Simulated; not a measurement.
# BeAs+ (triplet): from Hartree-Fock to the top rungs at distance As1–Be2 = 3.468 Å, cc-pVDZ

Aim: climb from Hartree-Fock through coupled cluster and multireference methods for BeAs+ (triplet) at one geometry and basis, and see what each rung misses.

The runs use an electronic-structure code, Gaussian basis; cc-pVDZ, core rule «outside noble gas», up to 15 orbitals frozen.

To be run: UHF; CCSD(T) on ROHF; CCSD(T) on UHF; BCCD(T) on ROHF; CISD; CCSDT(Q) on ROHF; CCSDT(Q) on UHF; CASSCF and MRCISD+Q, 4 electrons in 4 orbitals; CASSCF and NEVPT2, 4 electrons in 4 orbitals; Full CI.

52 further runs of the same task are left out: 25 for a known fault of the program, 2 for a mislabelled method, 20 that didn't finish, 5 set aside as unsound or not needed.

## (1) The geometry

The geometry derives from a PBE0/def2-TZVP stationary point (not a proven minimum). One bond is set to the value named and the two fragments are kept rigid. No spin-orbit coupling is included. The filled d shell of As may be among the frozen orbitals whatever the setting's name suggests; the logs give the count.

2 atoms, charge 1, spin multiplicity 3.

Atoms are counted from 1 here; the program's logs count them from 0.

No contacts short enough for the rule that draws bonds.

In the tables R marks a restricted open-shell determinant and U an unrestricted one; 'pair' is the active space of 4 electrons in 4 orbitals; energies count from the table's Hartree-Fock row.

## (2) UHF

Input file in.yaml:

```yaml
crystal:
  periodic: [false, false, false]
  atoms:
    - {symbol: As, position_ang: [0.000000, 0.000000, 0.000000]}
    - {symbol: Be, position_ang: [0.000000, 0.000000, 3.468000]}
basis:
  gaussian: {orbitals: cc-pVDZ}
total_charge: 1
magnetization: {spin_polarized: true, initial_magnetization: 2}
hamiltonian: {xc: hf}
output: {orbitals: {seedname: orbitals}}
```

Started as:

```
$ dft run in.yaml --threads 1 --pin off --events-out ev --progress --plain --max-ram 2393MiB
```

What it wrote:

```text
Functional definition: HF
  name "HF"
  cite "Fock, Z. Phys. 61, 126 (1930) doi:10.1007/BF01340294"
  parent pbe
  exchange = exact_x
  correlation = 0
459 factors; integrals over basis functions are off by at most 7.4e-4 eV
mean field evaluation 1: about -61181.9920 eV, gradient 7.4e0 eV
mean field evaluation 2: about -61181.9961 eV, gradient 7.4e0 eV
mean field evaluation 4: about -61182.8965 eV, gradient 1.1e0 eV
mean field evaluation 8: about -61182.9229 eV, gradient 3.9e-1 eV
mean field evaluation 16: about -61183.7327 eV, gradient 9.3e-3 eV
mean field evaluation 32: about -61182.4382 eV, gradient 5.6e-1 eV
mean field evaluation 64: about -61182.5880 eV, gradient 1.8e-1 eV
mean field evaluation 96: about -61183.0147 eV, gradient 6.7e-1 eV
mean field evaluation 128: about -61170.3948 eV, gradient 1.1e1 eV
mean field -61183.73272252 eV, -2248.4607057291 hartree, gradient 6.1e-5 eV, S^2 2.825056; 8 other end points of the search recorded, 0 dependent functions left out
reference -61183.73272252 eV, -2248.4607057291 hartree; 19, 17 occupied and 22, 24 virtual orbitals, 459 factors
Total energy: -61183.73272252 eV, -2248.4607057291 hartree
```

It took 1.2 s on 1 thread of Arm Neoverse V2, shared host.

From the report: ⟨S²⟩ of the determinant 2.825 (pure triplet: 2.00). The determinant is far from a pure spin state, so its energy mixes those of several spin states (harmless only where they are near-degenerate, as at dissociation).

## (3) CCSD(T) on ROHF

Input file in.yaml:

```yaml
crystal:
  periodic: [false, false, false]
  atoms:
    - {symbol: As, position_ang: [0.000000, 0.000000, 0.000000]}
    - {symbol: Be, position_ang: [0.000000, 0.000000, 3.468000]}
basis:
  gaussian: {orbitals: cc-pVDZ}
total_charge: 1
magnetization: {spin_polarized: false, initial_magnetization: 2}
correlation: {method: ccsd_t, electrons: outside_noble_gas}
output: {forces: true}
```

Same command.

What it wrote, shortened:

```text
Functional definition: HF
  name "HF"
  cite "Fock, Z. Phys. 61, 126 (1930) doi:10.1007/BF01340294"
  parent pbe
[...]
459 factors; integrals over basis functions are off by at most 7.4e-4 eV
[...]
mean field -61182.81742352 eV, -2248.4270691111 hartree, gradient 9.4e-6 eV, S^2 2.000000; 13 other end points of the search recorded, 0 dependent functions left out
[...]
determinant -61182.81742352 eV, -2248.4270691111 hartree, with singles and doubles -61185.93159123 eV, -2248.5415126636 hartree
determinant -61182.05225382 eV, -2248.3989496433 hartree, with singles and doubles -61185.07797898 eV, -2248.5101429921 hartree
determinant -61182.04292184 eV, -2248.3986066993 hartree, with singles and doubles -61185.05892061 eV, -2248.5094426099 hartree
determinant -61181.04511539 eV, -2248.3619379888 hartree, with singles and doubles -61183.47682080 eV, -2248.4513015142 hartree
[...]
determinant -61182.81742352 eV, -2248.4270691111 hartree, with singles and doubles -61185.93006258 eV, -2248.5414564868 hartree
unrestricted determinant -61183.73272252 eV, -2248.4607057291 hartree, S^2 2.8251
15 core orbitals not correlated: weight in the atoms' cores, before any rotation towards them, 1.000 or more for the frozen orbitals, at most 0.000 for the correlated occupied ones
reference -61182.81742352 eV, -2248.4270691111 hartree; 4, 2 occupied and 22, 24 virtual orbitals, 459 factors
second order -2.14104018 eV of doubles, -0.07711875 eV of singles
cycle   1  -3.11264076 eV  change   -1.7e-6 eV  update   2.7e-6
[...]
cycle   6  -3.11263999 eV  change   -3.2e-7 eV  update   2.0e-7
perturbative correction -0.10248258 eV, -0.0037661654 hartree
[...]
Total energy: -61186.03254609 eV, -2248.5452226863 hartree
Atom 0 at     0.000000     0.000000     0.000000 Å, force    -0.000000    -0.000000     1.000215 eV/Å
Atom 1 at     0.000000     0.000000     3.468000 Å, force     0.000000    -0.000000    -1.000215 eV/Å
Dipole moment:     0.000000     0.000000     1.752148 e Å
```

Run time: 4.7 s. Hardware: 1 thread of Arm Neoverse V2, shared host.

From the report: correlation -3.2151 eV; T1 0.104; largest double amplitude 0.21.

## (4) CCSD(T) on UHF

in.yaml: that of step 3 with these lines changed.

```diff
@@ -8,3 +8,3 @@
 total_charge: 1
-magnetization: {spin_polarized: false, initial_magnetization: 2}
+magnetization: {spin_polarized: true, initial_magnetization: 2}
 correlation: {method: ccsd_t, electrons: outside_noble_gas}
```

The command is unchanged.

What it wrote, shortened:

```text
Functional definition: HF
  name "HF"
  cite "Fock, Z. Phys. 61, 126 (1930) doi:10.1007/BF01340294"
  parent pbe
[...]
459 factors; integrals over basis functions are off by at most 7.4e-4 eV
[...]
mean field -61183.73272252 eV, -2248.4607057291 hartree, gradient 2.0e-6 eV, S^2 2.825056; 16 other end points of the search recorded, 0 dependent functions left out
determinant -61183.73272252 eV, -2248.4607057291 hartree, with singles and doubles -61185.93353558 eV, -2248.5415841173 hartree
determinant -61183.12529591 eV, -2248.4383832129 hartree, with singles and doubles -61185.64431706 eV, -2248.5309555327 hartree
determinant -61182.59009671 eV, -2248.4187150051 hartree, with singles and doubles -61184.68003518 eV, -2248.4955188272 hartree
determinant -61182.47759401 eV, -2248.4145806069 hartree, with singles and doubles -61185.09603443 eV, -2248.5108065176 hartree
[...]
determinant -61182.90953361 eV, -2248.4304540946 hartree, with singles and doubles -61185.92958379 eV, -2248.5414388917 hartree
15 core orbitals not correlated: weight in the atoms' cores, before any rotation towards them, 1.000 or more for the frozen orbitals, at most 0.000 for the correlated occupied ones
reference -61183.73272252 eV, -2248.4607057291 hartree; 4, 2 occupied and 22, 24 virtual orbitals, 459 factors
second order -1.63091198 eV of doubles, -0.00000000 eV of singles
cycle   1  -2.22927757 eV  change    1.9e-6 eV  update   3.8e-6
[...]
cycle   5  -2.22926715 eV  change    1.6e-6 eV  update   9.1e-7
perturbative correction -0.06621467 eV, -0.0024333444 hartree
[...]
Total energy: -61186.02820434 eV, -2248.5450631300 hartree
Atom 0 at     0.000000     0.000000     0.000000 Å, force    -0.000000     0.000000     0.998461 eV/Å
Atom 1 at     0.000000     0.000000     3.468000 Å, force    -0.000000     0.000000    -0.998461 eV/Å
Dipole moment:    -0.000000    -0.000000     1.750782 e Å
```

Run time: 6 s. Hardware: 1 thread of Arm Neoverse V2, shared host.

From the report: ⟨S²⟩ of the determinant 2.825 (pure triplet: 2.00); correlation -2.2955 eV; T1 0.074; largest double amplitude 0.13. The determinant is far from a pure spin state, so its energy mixes those of several spin states (harmless only where they are near-degenerate, as at dissociation).

## (5) BCCD(T) on ROHF

Input file in.yaml:

```yaml
crystal:
  periodic: [false, false, false]
  atoms:
    - {symbol: As, position_ang: [0.000000, 0.000000, 0.000000]}
    - {symbol: Be, position_ang: [0.000000, 0.000000, 3.468000]}
basis:
  gaussian: {orbitals: cc-pVDZ}
total_charge: 1
magnetization: {spin_polarized: false, initial_magnetization: 2}
correlation: {method: bccd_t, electrons: outside_noble_gas}
```

The command is unchanged.

What it wrote, shortened:

```text
Functional definition: HF
  name "HF"
  cite "Fock, Z. Phys. 61, 126 (1930) doi:10.1007/BF01340294"
  parent pbe
[...]
459 factors; integrals over basis functions are off by at most 7.4e-4 eV
[...]
mean field -61182.81742352 eV, -2248.4270691111 hartree, gradient 9.4e-6 eV, S^2 2.000000; 13 other end points of the search recorded, 0 dependent functions left out
[...]
determinant -61182.81742352 eV, -2248.4270691111 hartree, with singles and doubles -61185.93159123 eV, -2248.5415126636 hartree
determinant -61182.05225382 eV, -2248.3989496433 hartree, with singles and doubles -61185.07797898 eV, -2248.5101429921 hartree
determinant -61182.04292184 eV, -2248.3986066993 hartree, with singles and doubles -61185.05892061 eV, -2248.5094426099 hartree
determinant -61181.04511539 eV, -2248.3619379888 hartree, with singles and doubles -61183.47682080 eV, -2248.4513015142 hartree
[...]
determinant -61182.36791333 eV, -2248.4105499164 hartree, with singles and doubles -61185.91247282 eV, -2248.5408100752 hartree
determinant -61182.36791333 eV, -2248.4105499164 hartree, with singles and doubles -61185.91566451 eV, -2248.5409273674 hartree
determinant -61182.81742352 eV, -2248.4270691111 hartree, with singles and doubles -61185.93006258 eV, -2248.5414564868 hartree
unrestricted determinant -61183.73272252 eV, -2248.4607057291 hartree, S^2 2.8251
15 core orbitals not correlated: weight in the atoms' cores, before any rotation towards them, 1.000 or more for the frozen orbitals, at most 0.000 for the correlated occupied ones
reference -61182.81742352 eV, -2248.4270691111 hartree; 4, 2 occupied and 22, 24 virtual orbitals, 459 factors
second order -2.14104018 eV of doubles, -0.07711875 eV of singles
cycle   1  -3.15607744 eV  change   -4.3e-2 eV  update   4.4e-2
[...]
cycle  17  -3.13819483 eV  change    8.3e-7 eV  update   3.0e-6
perturbative correction -0.07084956 eV, -0.0026036732 hartree
Total energy: -61186.02646791 eV, -2248.5449993172 hartree
```

Run time: 4.3 s. Hardware: 1 thread of Arm Neoverse V2, shared host.

From the report: correlation -3.2090 eV; largest double amplitude 0.16.

## (6) CISD

in.yaml: that of step 5 with these lines changed.

```diff
@@ -9,2 +9,2 @@
 magnetization: {spin_polarized: false, initial_magnetization: 2}
-correlation: {method: bccd_t, electrons: outside_noble_gas}
+correlation: {active_space: {ras: {orbitals: [2, 2, 22], electrons: 6, max_holes: 2, max_particles: 2}, fixed_orbitals: true}}
```

Launched as before.

What it wrote:

```text
Functional definition: HF
  name "HF"
  cite "Fock, Z. Phys. 61, 126 (1930) doi:10.1007/BF01340294"
  parent pbe
  exchange = exact_x
  correlation = 0
459 factors; integrals over basis functions are off by at most 7.4e-4 eV
mean field evaluation 1: about -61182.0714 eV, gradient 8.4e0 eV
mean field evaluation 2: about -61182.0747 eV, gradient 8.4e0 eV
mean field evaluation 4: about -61182.8013 eV, gradient 1.0e0 eV
mean field evaluation 8: about -61182.8168 eV, gradient 2.0e-1 eV
mean field evaluation 16: about -61182.0407 eV, gradient 6.8e-1 eV
mean field evaluation 32: about -61182.7487 eV, gradient 2.3e0 eV
mean field evaluation 64: about -61182.0523 eV, gradient 8.0e-4 eV
mean field evaluation 96: about -61182.0523 eV, gradient 2.6e-3 eV
mean field -61182.81742352 eV, -2248.4270691111 hartree, gradient 9.4e-6 eV, S^2 2.000000; 9 other end points of the search recorded, 0 dependent functions left out
reference -61182.81742352 eV, -2248.4270691111 hartree; 19, 17 occupied and 22, 24 virtual orbitals, 459 factors
state -61185.74890120 eV, -2248.5347989290 hartree
Total energy: -61185.74890120 eV, -2248.5347989290 hartree
```

Wall time 1.4 s (1 thread of Arm Neoverse V2, shared host).

From the report: 5,020 determinants.

[end of part 1 of 2]
